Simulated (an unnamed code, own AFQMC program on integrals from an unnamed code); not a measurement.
**WN2 (quintet): AFQMC on the coupled-cluster ladder at distance W1–N3 = 1.803 Å, def2-SVP**

How near does AFQMC come to the top of the ladder for WN2 (quintet)?

Computed with the unnamed code, Gaussian basis, and an in-house AFQMC program on its integrals; all values are calculated. Level: def2-SVP, frozen cores.

Plan: PBE (unrestricted); CCSD(T) on UHF; CCSDT(Q) on UHF; r2SCAN (unrestricted); PBE0 (unrestricted); B3LYP (unrestricted); wB97M-V (unrestricted); B2PLYP (unrestricted); Phaseless AFQMC, CISD trial on UHF; Phaseless AFQMC, single-determinant trial on UHF; Free-projection AFQMC, CISD trial on UHF.

### 1 What is computed

The geometry derives from a PBE0/def2-TZVP stationary point (not a proven minimum). One bond is set to the value named and the two fragments are kept rigid. No spin-orbit coupling is included. Elements past krypton take def2 core potentials.

3 atoms, charge 0, spin multiplicity 5.

Atoms are counted from 1 here; the program's logs count them from 0.

Bond lengths: W1–N2 1.660 Å, W1–N3 1.803 Å. Angles: N2–W1–N3 104.7°.

### 2 PBE (unrestricted)

in.yaml reads:

```yaml
crystal:
  periodic: [false, false, false]
  atoms:
    - {symbol: W, position_ang: [0.000000, 0.133176, -0.043425]}
    - {symbol: N, position_ang: [0.000000, -1.186708, -1.050527]}
    - {symbol: N, position_ang: [0.000000, -0.561248, 1.620482]}
basis:
  gaussian: {orbitals: def2-SVP}
magnetization: {spin_polarized: true, initial_magnetization: 4}
hamiltonian: {xc: {name: PBE}}
output: {orbitals: {seedname: orbitals}}
```

Run with:

```bash
> dft run in.yaml --threads 1 --pin off --events-out ev --progress --plain --max-ram 5632MiB --backend cpu
```

The program printed:

```text
Functional definition: PBE
  name "PBE"
  cite "Perdew, Burke & Ernzerhof, Phys. Rev. Lett. 77, 3865 (1996) doi:10.1103/PhysRevLett.77.3865"
  parent pbe
  parameter kappa = 0.804
  parameter beta = 0.06672455060314922
  exchange = pbe_x(kappa = kappa, mu = beta*pi^2/3)
  correlation = pbe_c(beta = beta)
651 factors; their error is unknown
mean field evaluation 1: about -4782.9060 eV, gradient 5.3e1 eV
mean field evaluation 2: about -4629.3962 eV, gradient 1.5e2 eV
mean field evaluation 4: about -4772.3301 eV, gradient 6.8e1 eV
mean field evaluation 8: about -4795.0439 eV, gradient 5.4e-1 eV
mean field evaluation 16: about -4795.0038 eV, gradient 2.5e-3 eV
mean field evaluation 32: about -4790.4423 eV, gradient 2.6e1 eV
mean field evaluation 64: about -4793.9079 eV, gradient 4.8e0 eV
mean field evaluation 96: about -4790.4423 eV, gradient 2.6e1 eV
mean field evaluation 128: about -4794.9919 eV, gradient 5.5e-1 eV
mean field -4795.00375849 eV, -176.2131379543 hartree, gradient 6.7e-6 eV, S^2 6.009582; 10 other end points of the search recorded, 0 dependent functions left out
reference -4795.00380205 eV, -176.2131395551 hartree; 16, 12 occupied and 44, 48 virtual orbitals, 651 factors
Total energy: -4795.00380205 eV, -176.2131395551 hartree
```

Wall time 12 s (1 thread of AMD EPYC 7R13 (Zen 3), shared host); peak memory 0.72 GiB.

From the report: ⟨S²⟩ of the determinant 6.010 (pure quintet: 6.00).

### 3 CCSD(T) on UHF

Edit in.yaml of step 2 so:

```diff
@@ -9,3 +9,2 @@
 magnetization: {spin_polarized: true, initial_magnetization: 4}
-hamiltonian: {xc: {name: PBE}}
-output: {orbitals: {seedname: orbitals}}
+correlation: {method: ccsd_t, electrons: outside_noble_gas, hamiltonian_folder: ham}
```

Run with:

```bash
> dft run in.yaml --threads 1 --pin off --events-out ev --progress --plain --max-ram 16896MiB --backend cuda --devices 0, --max-vram 18GiB
```

The program printed (excerpt; [...] marks lines left out):

```text
Functional definition: HF
  name "HF"
  cite "Fock, Z. Phys. 61, 126 (1930) doi:10.1007/BF01340294"
  parent pbe
[...]
597 factors; integrals over basis functions are off by at most 9.7e-4 eV
[...]
mean field -4761.84000800 eV, -174.9943926028 hartree, gradient 3.1e-6 eV, S^2 6.184167; 28 other end points of the search recorded, 0 dependent functions left out
determinant -4761.84000800 eV, -174.9943926028 hartree, with singles and doubles -4774.00621271 eV, -175.4414923796 hartree
determinant -4761.56649733 eV, -174.9843412710 hartree, with singles and doubles -4773.84172309 eV, -175.4354474974 hartree
determinant -4761.23787134 eV, -174.9722644886 hartree, with singles and doubles -4773.51811293 eV, -175.4235550433 hartree
determinant -4761.13020917 eV, -174.9683079771 hartree, with singles and doubles -4773.13862233 eV, -175.4096090212 hartree
[...]
determinant -4758.56998484 eV, -174.8742214681 hartree, with singles and doubles -4769.67793539 eV, -175.2824311219 hartree
determinant -4761.84000800 eV, -174.9943926028 hartree, with singles and doubles -4774.02414835 eV, -175.4421515021 hartree
determinant -4761.56649733 eV, -174.9843412710 hartree, with singles and doubles -4773.87508314 eV, -175.4366734566 hartree
determinant -4761.23787134 eV, -174.9722644886 hartree, with singles and doubles -4773.56671637 eV, -175.4253411869 hartree
6 core orbitals not correlated: weight in the atoms' cores, before any rotation towards them, 0.985 or more for the frozen orbitals, at most 0.011 for the correlated occupied ones
reference -4761.84000800 eV, -174.9943926028 hartree; 10, 6 occupied and 44, 48 virtual orbitals, 597 factors
second order -12.06380696 eV of doubles, -0.00000000 eV of singles
cycle   1  -12.18414823 eV  change   -7.9e-6 eV  update   5.0e-6
perturbative correction -0.68168016 eV, -0.0250512840 hartree
Total energy: -4774.70583639 eV, -175.4672030755 hartree
```

Wall time 15 s (1 × NVIDIA H100 80GB HBM3 with 1 thread of AMD EPYC 7R13 (Zen 3), shared host); peak host memory 0.85 GiB.

From the report: ⟨S²⟩ of the determinant 6.184 (pure quintet: 6.00); correlation -12.8658 eV; T1 0.054; largest double amplitude 0.09.

This run also writes the integrals to the folder ham.

### 4 CCSDT(Q) on UHF

Edit in.yaml of step 3 so:

```diff
@@ -9,2 +9,2 @@
 magnetization: {spin_polarized: true, initial_magnetization: 4}
-correlation: {method: ccsd_t, electrons: outside_noble_gas, hamiltonian_folder: ham}
+correlation: {method: ccsdt_q, electrons: outside_noble_gas}
```

Launched as before.

The program printed (excerpt; [...] marks lines left out):

```text
Functional definition: HF
  name "HF"
  cite "Fock, Z. Phys. 61, 126 (1930) doi:10.1007/BF01340294"
  parent pbe
[...]
1147 factors; integrals over basis functions are off by at most 1.3e-7 eV
[...]
mean field -4761.84020334 eV, -174.9943997814 hartree, gradient 5.7e-6 eV, S^2 6.184167; 28 other end points of the search recorded, 0 dependent functions left out
determinant -4761.84020334 eV, -174.9943997814 hartree, with singles and doubles -4774.00638753 eV, -175.4414988039 hartree
determinant -4761.56669431 eV, -174.9843485101 hartree, with singles and doubles -4773.84189960 eV, -175.4354539840 hartree
determinant -4761.23806488 eV, -174.9722716011 hartree, with singles and doubles -4773.51828691 eV, -175.4235614370 hartree
determinant -4761.13041372 eV, -174.9683154942 hartree, with singles and doubles -4773.13880420 eV, -175.4096157048 hartree
[...]
determinant -4761.84020334 eV, -174.9943997814 hartree, with singles and doubles -4774.02432305 eV, -175.4421579222 hartree
determinant -4761.56669431 eV, -174.9843485101 hartree, with singles and doubles -4773.87525964 eV, -175.4366799428 hartree
determinant -4761.23806488 eV, -174.9722716011 hartree, with singles and doubles -4773.56688974 eV, -175.4253475580 hartree
6 core orbitals not correlated: weight in the atoms' cores, before any rotation towards them, 0.985 or more for the frozen orbitals, at most 0.011 for the correlated occupied ones
reference -4761.84020334 eV, -174.9943997814 hartree; 10, 6 occupied and 44, 48 virtual orbitals, 1147 factors
second order -12.06381172 eV of doubles, -0.00000000 eV of singles
cycle   1  -10.95237914 eV  change     1.1e0 eV  update   2.3e-1
[...]
cycle  47  -12.94066658 eV  change    6.0e-8 eV  update   4.6e-7
perturbative correction -0.12081135 eV, -0.0044397352 hartree
Total energy: -4774.90168127 eV, -175.4744002420 hartree
```

Wall time 19 s (1 × NVIDIA H100 80GB HBM3 with 1 thread of AMD EPYC 7R13 (Zen 3), shared host); peak host memory 0.92 GiB.

From the report: ⟨S²⟩ of the determinant 6.184 (pure quintet: 6.00); correlation -13.0615 eV; T1 0.058; largest double amplitude 0.16.

### 5 r2SCAN (unrestricted)

Edit in.yaml of step 4 so:

```diff
@@ -9,2 +9,2 @@
 magnetization: {spin_polarized: true, initial_magnetization: 4}
-correlation: {method: ccsdt_q, electrons: outside_noble_gas}
+hamiltonian: {xc: {name: r2SCAN}}
```

Run with:

```bash
> dft run in.yaml --threads 1 --pin off --events-out ev --progress --plain --max-ram 5632MiB --backend cpu
```

The program printed (excerpt; [...] marks lines left out):

```text
Functional definition: r2SCAN
  name "r2SCAN"
  cite "Furness, Kaplan, Ning, Perdew & Sun, J. Phys. Chem. Lett. 11, 8208 (2020) doi:10.1021/acs.jpclett.0c02405"
  cite "Furness, Kaplan, Ning, Perdew & Sun, J. Phys. Chem. Lett. 11, 9248 (2020) doi:10.1021/acs.jpclett.0c03077"
  parent r2scan
[...]
651 factors; their error is unknown
[...]
mean field -4796.42324214 eV, -176.2653030162 hartree, gradient 5.0e-6 eV, S^2 6.022452; 13 other end points of the search recorded, 0 dependent functions left out
reference -4796.42326877 eV, -176.2653039950 hartree; 16, 12 occupied and 44, 48 virtual orbitals, 651 factors
Total energy: -4796.42326877 eV, -176.2653039950 hartree
```

Run time: 22 s. Hardware: 1 thread of AMD EPYC 7R13 (Zen 3), shared host; peak memory 0.72 GiB.

From the report: ⟨S²⟩ of the determinant 6.022 (pure quintet: 6.00).

### 6 PBE0 (unrestricted)

Edit in.yaml of step 5 so:

```diff
@@ -9,2 +9,3 @@
 magnetization: {spin_polarized: true, initial_magnetization: 4}
-hamiltonian: {xc: {name: r2SCAN}}
+hamiltonian: {xc: {name: PBE0}}
+output: {orbitals: {seedname: orbitals}}
```

Launched as before.

The program printed (excerpt; [...] marks lines left out):

```text
Functional definition: PBE0
  name "PBE0"
  cite "Adamo & Barone, J. Chem. Phys. 110, 6158 (1999) doi:10.1063/1.478522"
  cite "Perdew, Burke & Ernzerhof, Phys. Rev. Lett. 77, 3865 (1996) doi:10.1103/PhysRevLett.77.3865"
  parent pbe
[...]
597 factors; integrals over basis functions are off by at most 9.7e-4 eV
[...]
mean field -4793.04018662 eV, -176.1409780188 hartree, gradient 7.2e-6 eV, S^2 6.028143; 3 other end points of the search recorded, 0 dependent functions left out
reference -4793.04021993 eV, -176.1409792431 hartree; 16, 12 occupied and 44, 48 virtual orbitals, 597 factors
Total energy: -4793.04021993 eV, -176.1409792431 hartree
```

Wall time 4 s (1 thread of AMD EPYC 7R13 (Zen 3), shared host); peak memory 0.76 GiB.

From the report: ⟨S²⟩ of the determinant 6.028 (pure quintet: 6.00).

### 7 B3LYP (unrestricted)

Edit in.yaml of step 6 so:

```diff
@@ -9,3 +9,2 @@
 magnetization: {spin_polarized: true, initial_magnetization: 4}
-hamiltonian: {xc: {name: PBE0}}
-output: {orbitals: {seedname: orbitals}}
+hamiltonian: {xc: {name: B3LYP}}
```

Launched as before.

The program printed (excerpt; [...] marks lines left out):

```text
Functional definition: B3LYP
  name "B3LYP"
  cite "Stephens, Devlin, Chabalowski & Frisch, J. Phys. Chem. 98, 11623 (1994) doi:10.1021/j100096a001"
  cite "Becke, Phys. Rev. A 38, 3098 (1988) doi:10.1103/PhysRevA.38.3098"
  cite "Lee, Yang & Parr, Phys. Rev. B 37, 785 (1988) doi:10.1103/PhysRevB.37.785"
  cite "Vosko, Wilk & Nusair, Can. J. Phys. 58, 1200 (1980) doi:10.1139/p80-159"
[...]
597 factors; integrals over basis functions are off by at most 9.7e-4 eV
[...]
mean field -4797.35026156 eV, -176.2993703516 hartree, gradient 3.8e-6 eV, S^2 6.022744; 2 other end points of the search recorded, 0 dependent functions left out
reference -4797.35046836 eV, -176.2993779513 hartree; 16, 12 occupied and 44, 48 virtual orbitals, 597 factors
Total energy: -4797.35046836 eV, -176.2993779513 hartree
```

Wall time 4 s (1 thread of AMD EPYC 7R13 (Zen 3), shared host); peak memory 1.6 GiB.

From the report: ⟨S²⟩ of the determinant 6.023 (pure quintet: 6.00).

(Continued in part 2 of 2.)
